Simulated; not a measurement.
# Se: single points about a listed cell, part 2 of 2

How do energy, forces, pressure and gap of Se change under random distortions, further strains and shifts, distortions that keep the symmetry, other functionals? Each case is one self-consistent run.

DFT PBEsol, scalar-relativistic, plane waves, PAW. The steps go on from the part before.

### Step 6. Random moves and strain, cell strained

The change: strain xx, yy, zz, yz, xz, xy = +3.4, +3.1, +4.0, -2.0, +2.5, +3.0 %.

The input, input.yaml:

```yaml
crystal:
  lattice:
    - [2.9071058597, 0.0843168906, 0.0697019629]
    - [0.0843168906, 2.898646065, -0.0574479081]
    - [0.0697019629, -0.0574479081, 2.923575759]
  atoms:
    - { symbol: Se, position: [0.0, 0.0, 0.0] }
basis:
  ecutwfc: 420
kpoints:
  mp_grid: { grid: [12, 12, 12] }
hamiltonian:
  xc: pbesol
scf:
  occupations: { method: gaussian, width: 0.1 }
output:
  forces: true
  stress: true
  eigenvalues: true
```

Started as:

```
> dft run input.yaml --threads 1 --pin off --max-ram 1331MiB --backend cpu --events-out ev --progress --plain --runs-dir out
```

Log (excerpt; [...] marks lines left out):

```text
Warning: RAYON_NUM_THREADS=1 ignored (pool sized by the plan → 1); use --threads N
[...]
Pseudopotentials: kind: paw
Pseudopotential: Se, paw, valence charge 16, recommended cutoff 420 eV (normal), Se.paw
Functional definition: PBEsol
[...]
Crystal: 1 atoms, lattice volume = 24.591 Å³
Basis set: ecut = 420 eV, 469 PW (Γ), exchange–correlation on 40×40×40 points (8 copies of the dense FFT grid, shifted against one another)
Bands: 12, of which v1, the nominal top of the filled ones, is band 8 counted from 1 (7 counted from 0)
Symmetry: 2 space group operations
Space group: P-1 (ITA 2), of the structure as read, at distance tolerance 2.9e-5 Å
k-points: 868 of 1728
[...]
SCF iter   1: F=—  HF=-5424.019671 eV  |F-HF|=—  |Δ(HF+E_count)|=         —  Δρ=1.35e-3  dr2=3.12e-4  ethr=1.77e-3  ⟨swp⟩=5.1  Hψ=63252  notcnv=0
[...]
SCF iter   6: F=-5424.019532 eV  HF=-5424.019532 eV  |F-HF|=1.82e-11  |Δ(HF+E_count)|=   2.96e-9  Δρ=1.19e-6  dr2=2.34e-10  ethr=7.29e-11  ⟨swp⟩=1.8  Hψ=33765  notcnv=0
[...]
SCF converged after 6 iterations
Free energy (F): -5424.019532 eV
[...]
E sigma→0 (E₀):  -5424.018157 eV
Entropy (-TS):   -0.002750 eV (-2.750 meV/atom)
Fermi energy:    8.251589 eV
[...]
--- Forces (eV/Å), atoms counted from 1 ---
  atom   1  Se     0.00000000     0.00000000     0.00000000
[...]
--- Stress (GPa, compression-positive) ---
       -7.826360      -0.822058      -0.637315
       -0.822058      -7.747747       0.510757
       -0.637315       0.510757      -8.323103
  P = ⅓ Tr σ = -7.9657 GPa (-79.657 kbar)
--- Band table (eV; the first three rows and the last of 868) ---
  k-point 0: bands = ["-40.1710", "-40.1687", "-40.1521", "-40.1486", "-40.1382", "-7.0673", "9.3012", "9.5906", "9.7399", "15.4819", "16.1909", "16.2743"]
[...]
```

Wall time 26 s (1 thread of an x86-64 CPU, shared host); peak memory 0.53 GiB.

### Step 7. Random moves and strain, cell strained

Against the listed cell: strain xx, yy, zz, yz, xz, xy = -2.8, -3.3, -2.3, -0.2, +0.3, -0.2 %.

The input, input.yaml:

```yaml
crystal:
  lattice:
    - [2.7318110442, -0.0065767175, 0.0083192665]
    - [-0.0065767175, 2.7172804334, -0.0053681754]
    - [0.0083192665, -0.0053681754, 2.7448801622]
  atoms:
    - { symbol: Se, position: [0.0, 0.0, 0.0] }
basis:
  ecutwfc: 420
kpoints:
  mp_grid: { grid: [14, 14, 14] }
hamiltonian:
  xc: pbesol
scf:
  occupations: { method: gaussian, width: 0.1 }
output:
  forces: true
  stress: true
  eigenvalues: true
```

Started as:

```
> dft run input.yaml --threads 1 --pin off --max-ram 1331MiB --backend cpu --events-out ev --progress --plain --runs-dir out
```

Log (excerpt; [...] marks lines left out):

```text
Warning: RAYON_NUM_THREADS=1 ignored (pool sized by the plan → 1); use --threads N
[...]
[... 3 set-up lines as earlier in the session ...]
[...]
Crystal: 1 atoms, lattice volume = 20.375 Å³
Basis set: ecut = 420 eV, 397 PW (Γ), exchange–correlation on 40×40×40 points (8 copies of the dense FFT grid, shifted against one another)
Bands: 12, of which v1, the nominal top of the filled ones, is band 8 counted from 1 (7 counted from 0)
[... 1 set-up line as earlier in the session ...]
Space group: P-1 (ITA 2), of the structure as read, at distance tolerance 2.7e-5 Å
k-points: 1376 of 2744
[...]
SCF iter   1: F=—  HF=-5424.095364 eV  |F-HF|=—  |Δ(HF+E_count)|=         —  Δρ=1.22e-3  dr2=8.75e-5  ethr=1.77e-3  ⟨swp⟩=5.1  Hψ=98511  notcnv=0
[...]
SCF iter   6: F=-5424.095266 eV  HF=-5424.095266 eV  |F-HF|=2.55e-11  |Δ(HF+E_count)|=   5.50e-8  Δρ=6.93e-7  dr2=1.06e-10  ethr=4.64e-10  ⟨swp⟩=3.0  Hψ=66270  notcnv=0
[...]
SCF converged after 6 iterations
Free energy (F): -5424.095266 eV
[...]
E sigma→0 (E₀):  -5424.093978 eV
Entropy (-TS):   -0.002576 eV (-2.576 meV/atom)
Fermi energy:    11.494832 eV
[...]
--- Forces (eV/Å), atoms counted from 1 ---
  atom   1  Se     0.00000000     0.00000000     0.00000000
[...]
--- Stress (GPa, compression-positive) ---
        5.448070      -0.042676       0.000047
       -0.042676       6.209227      -0.016934
        0.000047      -0.016934       4.673725
  P = ⅓ Tr σ = 5.4437 GPa (54.437 kbar)
--- Band table (eV; the first three rows and the last of 1376) ---
  k-point 0: bands = ["-37.2816", "-37.2744", "-37.2442", "-37.2420", "-37.2397", "-5.5190", "12.9153", "13.0570", "13.2152", "19.0365", "19.1448", "19.7888"]
[...]
```

Run time: 39 s. Hardware: 1 thread of an x86-64 CPU, shared host; peak memory 0.61 GiB.

### Step 8. A change within a subgroup

The change: strain xx, yy, zz, yz, xz, xy = +4.4, +2.9, +4.4, +0.0, +0.0, +0.0 %.

The input, input.yaml:

```yaml
crystal:
  lattice:
    - [2.9342277929, 0.0, 0.0]
    - [0.0, 2.8920693476, 0.0]
    - [0.0, 0.0, 2.9342277929]
  atoms:
    - { symbol: Se, position: [0.0, 0.0, 0.0] }
basis:
  ecutwfc: 420
kpoints:
  mp_grid: { grid: [12, 12, 12] }
hamiltonian:
  xc: pbesol
scf:
  occupations: { method: gaussian, width: 0.1 }
output:
  forces: true
  stress: true
  eigenvalues: true
```

Started as:

```
> dft run input.yaml --threads 1 --pin off --max-ram 1331MiB --backend cpu --events-out ev --progress --plain --runs-dir out
```

Log (excerpt; [...] marks lines left out):

```text
Warning: RAYON_NUM_THREADS=1 ignored (pool sized by the plan → 1); use --threads N
[...]
[... 3 set-up lines as earlier in the session ...]
[...]
Crystal: 1 atoms, lattice volume = 24.900 Å³
Basis set: ecut = 420 eV, 461 PW (Γ), exchange–correlation on 40×40×40 points (8 copies of the dense FFT grid, shifted against one another)
Bands: 12, of which v1, the nominal top of the filled ones, is band 8 counted from 1 (7 counted from 0)
[... 1 set-up line as earlier in the session ...]
Space group: P4/mmm (ITA 123), of the structure as read, at distance tolerance 2.9e-5 Å
k-points: 196 of 1728
[...]
SCF iter   1: F=—  HF=-5424.011352 eV  |F-HF|=—  |Δ(HF+E_count)|=         —  Δρ=1.34e-3  dr2=3.10e-4  ethr=1.77e-3  ⟨swp⟩=5.2  Hψ=14157  notcnv=0
[...]
SCF iter   6: F=-5424.011259 eV  HF=-5424.011259 eV  |F-HF|=2.73e-12  |Δ(HF+E_count)|=   1.10e-9  Δρ=4.80e-7  dr2=8.01e-11  ethr=6.94e-11  ⟨swp⟩=1.9  Hψ=7721  notcnv=0
[...]
SCF converged after 6 iterations
Free energy (F): -5424.011259 eV
[...]
E sigma→0 (E₀):  -5424.009818 eV
Entropy (-TS):   -0.002881 eV (-2.881 meV/atom)
Fermi energy:    8.071359 eV
[...]
--- Forces (eV/Å), atoms counted from 1 ---
  atom   1  Se    -0.00000000     0.00000000     0.00000000
[...]
--- Stress (GPa, compression-positive) ---
       -8.429985       0.000000       0.000000
        0.000000      -8.090489       0.000000
        0.000000       0.000000      -8.429985
  P = ⅓ Tr σ = -8.3168 GPa (-83.168 kbar)
--- Band table (eV; the first three rows and the last of 196) ---
  k-point 0: bands = ["-40.3404", "-40.3288", "-40.3223", "-40.3223", "-40.3152", "-7.1734", "9.2076", "9.2076", "9.5368", "15.1858", "15.9289", "16.1192"]
[...]
```

Run time: 6.8 s. Hardware: 1 thread of an x86-64 CPU, shared host; peak memory 0.35 GiB.

### Step 9. A distortion that keeps the symmetry

The change: strain xx, yy, zz, yz, xz, xy = +1.6, +1.6, +1.6, +0.0, +0.0, +0.0 %.

The input, input.yaml:

```yaml
crystal:
  lattice:
    - [2.8553071833, 0.0, 0.0]
    - [0.0, 2.8553071833, 0.0]
    - [0.0, 0.0, 2.8553071833]
  atoms:
    - { symbol: Se, position: [0.0, 0.0, 0.0] }
basis:
  ecutwfc: 420
kpoints:
  mp_grid: { grid: [14, 14, 14] }
hamiltonian:
  xc: pbesol
scf:
  occupations: { method: gaussian, width: 0.1 }
output:
  forces: true
  stress: true
  eigenvalues: true
  populations: true
```

Started as:

```
> dft run input.yaml --threads 1 --pin off --max-ram 1331MiB --backend cpu --events-out ev --progress --plain --runs-dir out
```

Log (excerpt; [...] marks lines left out):

```text
Warning: RAYON_NUM_THREADS=1 ignored (pool sized by the plan → 1); use --threads N
[...]
[... 3 set-up lines as earlier in the session ...]
[...]
Crystal: 1 atoms, lattice volume = 23.279 Å³
Basis set: ecut = 420 eV, 461 PW (Γ), exchange–correlation on 40×40×40 points (8 copies of the dense FFT grid, shifted against one another)
Bands: 12, of which v1, the nominal top of the filled ones, is band 8 counted from 1 (7 counted from 0)
[... 2 set-up lines as earlier in the session ...]
k-points: 120 of 2744
[...]
SCF iter   1: F=—  HF=-5424.086642 eV  |F-HF|=—  |Δ(HF+E_count)|=         —  Δρ=1.22e-3  dr2=2.21e-4  ethr=1.77e-3  ⟨swp⟩=5.3  Hψ=8679  notcnv=0
[...]
SCF iter   6: F=-5424.086557 eV  HF=-5424.086557 eV  |F-HF|=1.82e-12  |Δ(HF+E_count)|=   1.07e-9  Δρ=1.44e-7  dr2=5.92e-12  ethr=2.53e-12  ⟨swp⟩=1.6  Hψ=4693  notcnv=0
[...]
SCF converged after 6 iterations
Free energy (F): -5424.086557 eV
[...]
E sigma→0 (E₀):  -5424.085479 eV
Entropy (-TS):   -0.002156 eV (-2.156 meV/atom)
Fermi energy:    9.138422 eV
[...]
--- Forces (eV/Å), atoms counted from 1 ---
  atom   1  Se    -0.00000000    -0.00000000     0.00000000
[...]
--- Stress (GPa, compression-positive) ---
       -5.175988       0.000000       0.000000
        0.000000      -5.175988       0.000000
        0.000000       0.000000      -5.175988
  P = ⅓ Tr σ = -5.1760 GPa (-51.760 kbar)
--- Band table (eV; the first three rows and the last of 120) ---
  k-point 0: bands = ["-39.3714", "-39.3714", "-39.3513", "-39.3513", "-39.3513", "-6.6381", "10.4980", "10.4980", "10.4980", "16.6481", "16.9801", "16.9801"]
[...]
--- Löwdin populations: 1 site ---
  site symbol       q [e]
     0     Se     15.9667
  spilling = 0.002079 (of n_electrons = 16.000000)
```

Wall time 5.6 s (1 thread of an x86-64 CPU, shared host); peak memory 0.32 GiB.

Site by site:

```csv
atom,Löwdin electrons
Se1,15.97
```

### Step 10. Summary of results

This closing draws on all 2 parts.

```
step                                    case  energy (meV/atom)  pressure (GPa)  largest force (eV/Å)  gap on the mesh (eV)
   2        functional and cell changed: PBE                n/a            -2.8                  0.00                  0.00
   3         a change within the space group               +0.0            -6.3                  0.00                  0.00
   4          a distortion of lower symmetry              -21.4            -4.8                  0.00                  0.00
   5              a change within a subgroup             -14.2*            -4.4                  0.00                  0.00
   6  random moves and strain, cell strained             +50.2*            -8.0                  0.00                  0.00
   7  random moves and strain, cell strained              -25.6             5.4                  0.00                  0.00
   8              a change within a subgroup             +58.5*            -8.3                  0.00                  0.00
   9    a distortion that keeps the symmetry              -17.1            -5.2                  0.00                  0.00
```

Energies are counted from step 3, with the smearing taken to zero; a star marks another k mesh, which can shift energies by itself, so starred rows don't rank against the others. Other atoms or functionals have another zero of energy (n/a). A gap of 0.00 means none on the mesh at this level.

In words: With one atom in the cell, moving it shifts the whole crystal, so no force arises from that. The distorted cells of the listed formula and level show no gap on the mesh. The final runs have no spin polarisation, so no magnetic state was tried and one may lie lower.
